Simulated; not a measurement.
# CuF2 (P2_1/c): local probes and further properties

Aim: for CuF2 (P2_1/c) in the cell below, make these runs: field gradients and densities at the nuclei; the cell as listed in the source, atoms relaxed; band edges over the zone; levels beside the band edges.

Computed with an electronic-structure code (DFT PBE, scalar-relativistic, plane waves, PAW, unless a step's input says otherwise).

The runs add the D3(BJ) dispersion term to the functional named.

### 1 The structure to begin with

It takes space group P2_1/c (No. 14, monoclinic). Conventional cell: a = 3.383 Å, b = 4.583 Å, c = 5.347 Å, α = 90.00°, β = 120.11°, γ = 90.00°. Cu (site symmetry -1) has 4 F at 1.92 to 1.93 Å as nearest neighbours. Around F (site symmetry 1) lie 2 Cu at 1.92 to 1.93 Å.

Coordinates:

```
Cu F
1.0
     2.76031    0.00000   -4.57990
     0.00000    4.58287    0.00000
     4.00509    0.00000    4.69392
Cu F
4 8
Cartesian
  0.0000 0.0000 0.0000
  -1.3802 2.2914 2.2899
  3.3827 0.0000 0.0570
  2.0025 2.2914 2.3470
  0.0251 1.3658 1.3476
  1.9774 3.6572 0.9994
  0.5973 3.2171 3.2893
  -1.3550 0.9256 3.6376
  3.4078 1.3658 1.4046
  5.3601 3.6572 1.0564
  3.9800 3.2171 3.3463
  2.0277 0.9256 3.6946
```

This cell comes from an earlier session at PBE: 11.953 Å³/atom at 0.02 GPa, on a 6×6×6 mesh. The large moments point both ways and cancel.

### 2 Field gradients and densities at the nuclei

input.yaml reads:

```yaml
crystal:
  lattice:
    - [2.7603087648, 0.0, -4.579898331]
    - [0.0, 4.5828696648, 0.0]
    - [4.0050941219, 0.0, 4.6939195502]
  atoms:
    - { symbol: Cu, position: [0.0, 0.0, 0.0], spin: 0.69 }
    - { symbol: Cu, position: [-0.5, 0.5, 0.0], spin: -0.69 }
    - { symbol: F, position: [-0.1686713678, 0.2980255259, 0.1225206275] }
    - { symbol: F, position: [0.1686713678, 0.7980255259, 0.3774793725] }
    - { symbol: F, position: [-0.3313274318, 0.7019774302, 0.3774771439] }
    - { symbol: F, position: [-0.6686725682, 0.2019774302, 0.1225228561] }
    - { symbol: Cu, position: [0.5, 0.0, 0.5], spin: -0.69 }
    - { symbol: Cu, position: [0.0, 0.5, 0.5], spin: 0.69 }
    - { symbol: F, position: [0.3313274318, 0.2980225698, 0.6225228561] }
    - { symbol: F, position: [0.6686725682, 0.7980225698, 0.8774771439] }
    - { symbol: F, position: [0.1686713678, 0.7019744741, 0.8774793725] }
    - { symbol: F, position: [-0.1686713678, 0.2019744741, 0.6225206275] }
basis:
  ecutwfc: 420
  ecutrho_ratio: 4
kpoints:
  mp_grid: { grid: [6, 6, 6] }
hamiltonian:
  xc: pbe
  dispersion: d3bj
scf:
  occupations: { method: gaussian, width: 0.05 }
  lower_state_search: "off"
output:
  forces: true
  stress: true
  eigenvalues: true
  populations: true
  efg: { contact_densities: true, quadrupole_moments_barn: { Cu: -0.22 } }
magnetization:
  spin_polarized: true
checkpoint:
  read: start.run
  write: ck
  compress: false
  write_wavefunctions: false
  write_every: 100000
```

It reads its starting density from start.run, saved by an earlier run on this cell.

Command:

```console
$ dft run input.yaml --threads 4 --pin off --max-ram 10240MiB --backend cpu --events-out ev --progress --plain --runs-dir out
```

What it wrote:

```text
Warning: RAYON_NUM_THREADS=4 ignored (pool sized by the plan → 4); use --threads N
Engine: dft, x86_64-unknown-linux-gnu
Pseudopotentials: kind: paw
Pseudopotential: Cu, paw, valence charge 19, recommended cutoff 420 eV (normal), Cu.paw
Pseudopotential: F, paw, valence charge 7, recommended cutoff 420 eV (normal), F.paw
Functional definition: PBE
  parameter kappa = 0.804
  parameter beta = 0.06672455060314922
  exchange = pbe_x(kappa = kappa, mu = beta*pi^2/3)
  correlation = pbe_c(beta = beta)
Crystal: 12 atoms, lattice volume = 143.442 Å³
Basis set: ecut = 420 eV, 2801 PW (Γ), exchange–correlation on 72×64×90 points (8 copies of the dense FFT grid, shifted against one another)
Bands: 81, of which v1, the nominal top of the filled ones, is band 66 counted from 1 (65 counted from 0)
Symmetry: 4 space group operations
Space group: P21/c (ITA 14), of the structure as read, at distance tolerance 5.2e-5 Å
Magnetic group: BNS 14.80 (UNI 87), of the structure as read, at distance tolerance 5.2e-5 Å
k-points: 80 of 216
Non-local potential: Cu, projectors of the file, l = 0: 3, l = 1: 2, l = 2: 3, l = 3: 1
Non-local potential: F, projectors of the file, l = 0: 2, l = 1: 2, l = 2: 1
PAW form: soft (Blöchl's): semilocal exchange-correlation on the pseudo side does not see the compensation charge
PAW one-centre angular grid: Cu, 590 points (default); XC on 64 Gauss nodes
PAW one-centre angular grid: F, 110 points (default); XC on 64 Gauss nodes
Initial density: read from a saved state, or passed on in memory by an earlier SCF of this step, an earlier step, the calling program or the single point that the run made first
Starting moments: Σ|m| = 2.76 μB on 4 of 12 sites; this step starts from the density that it was given
Initial wavefunctions: pseudopotential atomic-orbital guess
Functional: x = pbe(κ = 0.804, μ = 0.2195149727645171), c = pbe(β = 0.06672455060314922)
the translation (0.5, 0, 0.5) carries every atom to within crystal.symmetry.tolerance of an atom of its element with the starting moment reversed, but both spin channels are solved: the run starts from a saved state that isn't shown to keep it, or this solve from the single point that its walk made first
iter 1 solved again at ethr=1.57e-7 eV; its pass at ethr=3.10e-3 eV (dr2=2.08e-4 eV) is discarded
SCF iter   1: F=—  HF=-32965.266068 eV  |F-HF|=—  |Δ(HF+E_count)|=         —  Δρ=3.05e-7 (↑3.04e-7 ↓3.05e-7)  dr2=2.81e-10  dr2_m=5.83e-12  M=0.000 μB ∫|m|=3.243 μB  β_m=0.30  ethr=1.57e-7  ⟨swp⟩=3.0  Hψ=80421  notcnv=0
eigensolver tolerance schedule: the retry pair's looser diagonalisation over-reported the residual by 737986.04 of it (diagonalisation noise at an unbounded share of the residual, at the tolerance the schedule requests for it); recorded, not acted on — ethr = c·dr2/N_el stays at c = 1.0e-1
preconditioner: auto → Resta (q_TF=auto, 2.691 Å⁻¹)  ε∞=5.3  [insulator: Δε(μ)=0.611 eV  Ē_g=14.956 eV  σ=0.050 eV  W_gap=1.00  n_scr=42 (ndim 8)  ℏωp=31.0 eV  f_vac=0.191  D(μ)=0.00/eV (n_scr^D=0)  ε∞_Penn≈5.3]
spin=Collinear: Resta preconditioning applied to the charge; magnetization (m = ρ↑ − ρ↓) channel mixes plain (no charge-response kernel on spin).
SCF iter   2: F=—  HF=-32965.266069 eV  |F-HF|=—  |Δ(HF+E_count)|=   1.09e-6  Δρ=2.53e-7 (↑2.53e-7 ↓2.51e-7)  dr2=1.48e-10  dr2_m=2.18e-12  M=0.000 μB ∫|m|=3.243 μB  β_m=0.24  ethr=1.00e-12  ⟨swp⟩=6.7  Hψ=53689  notcnv=0
SCF iter   3: F=-32965.266069 eV  HF=-32965.266069 eV  |F-HF|=7.28e-12  |Δ(HF+E_count)|=  3.64e-11  Δρ=1.55e-7 (↑1.55e-7 ↓1.52e-7)  dr2=5.65e-11  dr2_m=6.07e-13  M=0.000 μB ∫|m|=3.243 μB  ethr=1.00e-12  ⟨swp⟩=1.0  Hψ=26560  notcnv=0
SCF 1 converged in 3 iterations: F = -32965.266069 eV  dr2 = 5.65e-11
SCF converged after 3 iterations
Magnetization: 0.0000 μB (66.0000 up, 66.0000 down)
Absolute magnetization: 3.2184 μB (∫|ρ↑−ρ↓|, with the PAW one-centre terms)
Spin contamination: 1.6371 ħ² per cell (⟨S²⟩ above its minimum at these occupations)
Per-site moments (μB) at R_I (Å): [(0.6251603329067107, 0.7915378234040332), (-0.6251602977226391, 0.7915384992170699), (-0.000616082471096551, 0.7915378234040332), (-0.000616082471096758, 0.7915378234040332), (0.0006159951407063564, 0.7915384992170699), (0.000615995140706379, 0.7915384992170699), (-0.6251602977226386, 0.7915384992170699), (0.6251603329067095, 0.7915378234040332), (0.0006159951407065202, 0.7915384992170701), (0.0006159951407063827, 0.7915384992170699), (-0.0006160824710966269, 0.7915378234040333), (-0.0006160824710967329, 0.7915378234040334)]
Free energy (F): -32965.266069 eV
Harris-Foulkes:  -32965.266069 eV  (|F-HF|=7.28e-12)
Internal energy: -32965.266069 eV  (E = F + TS)
E sigma→0 (E₀):  -32965.266069 eV
Fermi energy:    5.791571 eV
--- Per-component energies (eV) ---
  E_band       = -2441.332995
  E_kinetic    = 2825.134263
  E_local      = -25677.283797  (includes V_loc(G=0)·N_el)
  E_nonlocal   = 2156.882110
  E_hartree    = 10921.648408
  E_xc         = -984.039562
  E_vxc        = -1263.492031  (∫ρ·V_xc dr)
  E_paw        = -8252.309549  (= ΣΔE_a)
  E_vpaw       = -2325.887003  (= ΣTr[D̂ρ^β])
  E_aug_tail   = 0.017555  (compensation charges beyond the density's cutoff)
  E_ewald      = -13953.631165
  E_disp       = -1.684332  (pairwise vdW)
  E_smearing   = -0.000000  (= −TS)
  E_closure    = 0.000000  (closes the sum)
  Σ components = -32965.266069   (vs F -32965.266069, Δ=0.00e0)
--- Forces (eV/Å), atoms counted from 1 ---
  atom   1  Cu     0.00000000     0.00000000     0.00000000
  atom   2  Cu     0.00000000     0.00000000     0.00000000
  atom   3  F     -0.00131772    -0.00140554    -0.00182414
  atom   4  F      0.00131772    -0.00140554     0.00182414
  atom   5  F      0.00130790     0.00135426     0.00186409
  atom   6  F     -0.00130790     0.00135426    -0.00186409
  atom   7  Cu     0.00000000     0.00000000    -0.00000000
  atom   8  Cu     0.00000000     0.00000000     0.00000000
  atom   9  F     -0.00130790    -0.00135426    -0.00186409
  atom  10  F      0.00130790    -0.00135426     0.00186409
  atom  11  F      0.00131772     0.00140554     0.00182414
  atom  12  F     -0.00131772     0.00140554    -0.00182414
  max |Σ_I F_I| component: 4.34e-19 eV/Å
--- Stress (GPa, compression-positive) ---
        0.033595      -0.000000       0.023760
       -0.000000       0.019272       0.000000
        0.023761       0.000000       0.013559
  P = ⅓ Tr σ = 0.0221 GPa (0.221 kbar)
--- PAW observables at the nuclei: V_zz in 10²¹ V/m², potentials from the cell's mean, atoms counted from 1 ---
  atom   1  Cu V_zz =   -16.388750   η = 0.0285   by run symmetry: allowed   C_q = +87.1812 MHz
            electrostatic potential = -3751.386045 V   contact ρ = 147540.718311 e/Å³   contact ρ_s (e/Å³): all electrons -1.730413, valence +0.344669
  atom   2  Cu V_zz =   -16.388760   η = 0.0285   by run symmetry: allowed   C_q = +87.1813 MHz
            electrostatic potential = -3751.386048 V   contact ρ = 147540.718338 e/Å³   contact ρ_s (e/Å³): all electrons +1.730412, valence -0.344670
  atom   3  F  V_zz =   +13.285076   η = 0.7659   by run symmetry: allowed
            electrostatic potential = -736.704041 V   contact ρ = 3127.873724 e/Å³   contact ρ_s (e/Å³): all electrons -0.040836, valence -0.043476
  atom   4  F  V_zz =   +13.285076   η = 0.7659   by run symmetry: allowed
            electrostatic potential = -736.704041 V   contact ρ = 3127.873724 e/Å³   contact ρ_s (e/Å³): all electrons -0.040836, valence -0.043476
  atom   5  F  V_zz =   +13.285020   η = 0.7659   by run symmetry: allowed
            electrostatic potential = -736.704044 V   contact ρ = 3127.873734 e/Å³   contact ρ_s (e/Å³): all electrons +0.040835, valence +0.043475
  atom   6  F  V_zz =   +13.285020   η = 0.7659   by run symmetry: allowed
            electrostatic potential = -736.704044 V   contact ρ = 3127.873734 e/Å³   contact ρ_s (e/Å³): all electrons +0.040835, valence +0.043475
  atom   7  Cu V_zz =   -16.388760   η = 0.0285   by run symmetry: allowed   C_q = +87.1813 MHz
            electrostatic potential = -3751.386048 V   contact ρ = 147540.718338 e/Å³   contact ρ_s (e/Å³): all electrons +1.730412, valence -0.344670
  atom   8  Cu V_zz =   -16.388750   η = 0.0285   by run symmetry: allowed   C_q = +87.1812 MHz
            electrostatic potential = -3751.386045 V   contact ρ = 147540.718311 e/Å³   contact ρ_s (e/Å³): all electrons -1.730413, valence +0.344669
  atom   9  F  V_zz =   +13.285020   η = 0.7659   by run symmetry: allowed
            electrostatic potential = -736.704044 V   contact ρ = 3127.873734 e/Å³   contact ρ_s (e/Å³): all electrons +0.040835, valence +0.043475
  atom  10  F  V_zz =   +13.285020   η = 0.7659   by run symmetry: allowed
            electrostatic potential = -736.704044 V   contact ρ = 3127.873734 e/Å³   contact ρ_s (e/Å³): all electrons +0.040835, valence +0.043475
  atom  11  F  V_zz =   +13.285076   η = 0.7659   by run symmetry: allowed
            electrostatic potential = -736.704041 V   contact ρ = 3127.873724 e/Å³   contact ρ_s (e/Å³): all electrons -0.040836, valence -0.043476
  atom  12  F  V_zz =   +13.285076   η = 0.7659   by run symmetry: allowed
            electrostatic potential = -736.704041 V   contact ρ = 3127.873724 e/Å³   contact ρ_s (e/Å³): all electrons -0.040836, valence -0.043476
--- Band table (eV; the first three rows and the last of 160) ---
  k-point 0 ↑: bands = ["-106.7793", "-106.7792", "-105.9330", "-105.9330", "-64.5788", "-64.5788", "-64.5583", "-64.5583", "-63.5011", "-63.5011", "-63.4834", "-63.4834", "-63.2749", "-63.2748", "-62.9725", "-62.9724", "-17.4618", "-17.0497", "-16.8837", "-16.8559", "-16.7597", "-16.7467", "-16.6644", "-16.6634", "-1.4364", "-0.9042", "-0.4985", "-0.2454", "0.1610", "0.3057", "0.3597", "0.3725", "0.5431", "0.6002", "0.8903", "0.9281", "0.9866", "1.0466", "1.5287", "1.5903", "1.6592", "2.4708", "2.4855", "2.5416", "2.7367", "2.8000", "2.8009", "2.9950", "3.4948", "3.5020", "3.7362", "3.7932", "3.7941", "3.8936", "4.0219", "4.0962", "4.2043", "4.3354", "4.4910", "4.5125", "4.5867", "4.6068", "4.7606", "5.2649", "5.3881", "5.4878", "6.6302", "6.6417", "8.9124", "13.2795", "14.2343", "14.2908", "14.4384", "14.8014", "15.1688", "15.2687", "17.4821", "18.3906", "19.0196", "19.1645", "19.2539"]
  k-point 1 ↑: bands = ["-106.7793", "-106.7792", "-105.9330", "-105.9330", "-64.5788", "-64.5788", "-64.5583", "-64.5583", "-63.5011", "-63.5011", "-63.4834", "-63.4834", "-63.2749", "-63.2748", "-62.9725", "-62.9724", "-17.4414", "-17.0987", "-16.8535", "-16.8510", "-16.7689", "-16.7491", "-16.6629", "-16.6608", "-1.3926", "-0.9180", "-0.4854", "-0.2611", "0.1139", "0.2998", "0.3115", "0.5264", "0.5758", "0.6003", "0.7462", "1.0340", "1.0390", "1.0818", "1.4543", "1.6133", "1.6446", "2.2973", "2.4969", "2.5153", "2.7399", "2.7403", "2.7585", "2.9925", "3.5037", "3.5079", "3.7476", "3.8063", "3.8268", "3.9075", "4.0462", "4.1137", "4.2403", "4.3740", "4.5031", "4.5284", "4.6079", "4.6481", "4.7488", "5.2001", "5.3384", "5.4337", "6.6238", "6.6325", "9.1262", "12.6206", "14.4043", "14.4695", "14.7238", "14.8112", "15.3057", "15.5458", "17.3320", "18.3874", "18.7206", "18.7347", "19.0947"]
  k-point 2 ↑: bands = ["-106.7793", "-106.7792", "-105.9330", "-105.9330", "-64.5788", "-64.5788", "-64.5583", "-64.5583", "-63.5011", "-63.5011", "-63.4834", "-63.4834", "-63.2749", "-63.2748", "-62.9725", "-62.9724", "-17.3831", "-17.1947", "-16.8369", "-16.8086", "-16.7906", "-16.7577", "-16.6593", "-16.6570", "-1.2736", "-0.9835", "-0.4455", "-0.3106", "0.0808", "0.2427", "0.3442", "0.5650", "0.5825", "0.6560", "0.8118", "1.1001", "1.1487", "1.1799", "1.4075", "1.5414", "1.5957", "1.8653", "2.5001", "2.5318", "2.6255", "2.6599", "2.8135", "2.9511", "3.5149", "3.5163", "3.7758", "3.8176", "3.8849", "3.9258", "4.0911", "4.1363", "4.3232", "4.4473", "4.5172", "4.5638", "4.6893", "4.7216", "4.8041", "5.0302", "5.2111", "5.2854", "6.6113", "6.6150", "9.7237", "11.5988", "14.5334", "14.6429", "14.8404", "15.3264", "15.6912", "16.1133", "17.0150", "18.0539", "18.1648", "18.3264", "18.7713"]
  k-point 79 ↓: bands = ["-106.7792", "-106.7792", "-105.9330", "-105.9330", "-64.5788", "-64.5788", "-64.5583", "-64.5583", "-63.5011", "-63.5011", "-63.4834", "-63.4834", "-63.2748", "-63.2748", "-62.9725", "-62.9725", "-17.0277", "-17.0277", "-16.8794", "-16.8794", "-16.8506", "-16.8506", "-16.8040", "-16.8040", "-0.9984", "-0.9984", "-0.6066", "-0.6066", "0.2667", "0.2667", "0.5291", "0.5291", "0.8408", "0.8408", "1.0032", "1.0032", "1.3108", "1.3108", "1.7192", "1.7192", "1.9031", "1.9031", "1.9658", "1.9658", "2.2851", "2.2851", "2.5895", "2.5895", "3.7120", "3.7120", "3.7597", "3.7597", "3.9067", "3.9067", "4.0683", "4.0683", "4.3499", "4.3499", "4.4657", "4.4657", "4.6634", "4.6634", "4.9346", "4.9346", "5.4099", "5.4099", "6.2709", "6.2709", "12.6735", "12.6735", "13.8194", "13.8194", "14.1043", "14.1043", "14.7366", "14.7366", "18.2718", "18.2718", "18.8225", "18.8225", "19.0967"]
--- Löwdin populations: 12 sites ---
  site symbol       q [e]    m [muB]
     0     Cu     17.6871     0.5898
     1     Cu     17.6871    -0.5898
     2      F      7.5913     0.0000
     3      F      7.5913     0.0000
     4      F      7.5913    -0.0000
     5      F      7.5913    -0.0000
     6     Cu     17.6871    -0.5898
     7     Cu     17.6871     0.5898
     8      F      7.5913    -0.0000
     9      F      7.5913    -0.0000
    10      F      7.5913     0.0000
    11      F      7.5913     0.0000
  spilling = 0.003953 (of n_electrons = 132.000000)
```

Run time: 34 s. Hardware: 4 threads of Intel Xeon Platinum 8259CL at 2.50GHz (Skylake/Cascade Lake), shared host; peak memory 1.5 GiB.

Read off: volume 11.953 Å³/atom, pressure 0.02 GPa, gap on the mesh 0.61 eV, moments in the atoms' spheres Cu 0.63, -0.63 μB.

| site | Vzz (10²¹ V/m²) | η | isotope | CQ (MHz) |
| --- | --- | --- | --- | --- |
| Cu1 | -16.389 | 0.03 | 63Cu | 87.18 |
| Cu2 | -16.389 | 0.03 | 63Cu | 87.18 |
| F3 | 13.285 | 0.77 | - | - |
| F4 | 13.285 | 0.77 | - | - |
| F5 | 13.285 | 0.77 | - | - |
| F6 | 13.285 | 0.77 | - | - |
| Cu7 | -16.389 | 0.03 | 63Cu | 87.18 |
| Cu8 | -16.389 | 0.03 | 63Cu | 87.18 |
| F9 | 13.285 | 0.77 | - | - |
| F10 | 13.285 | 0.77 | - | - |
| F11 | 13.285 | 0.77 | - | - |
| F12 | 13.285 | 0.77 | - | - |

[end of part 1 of 3]
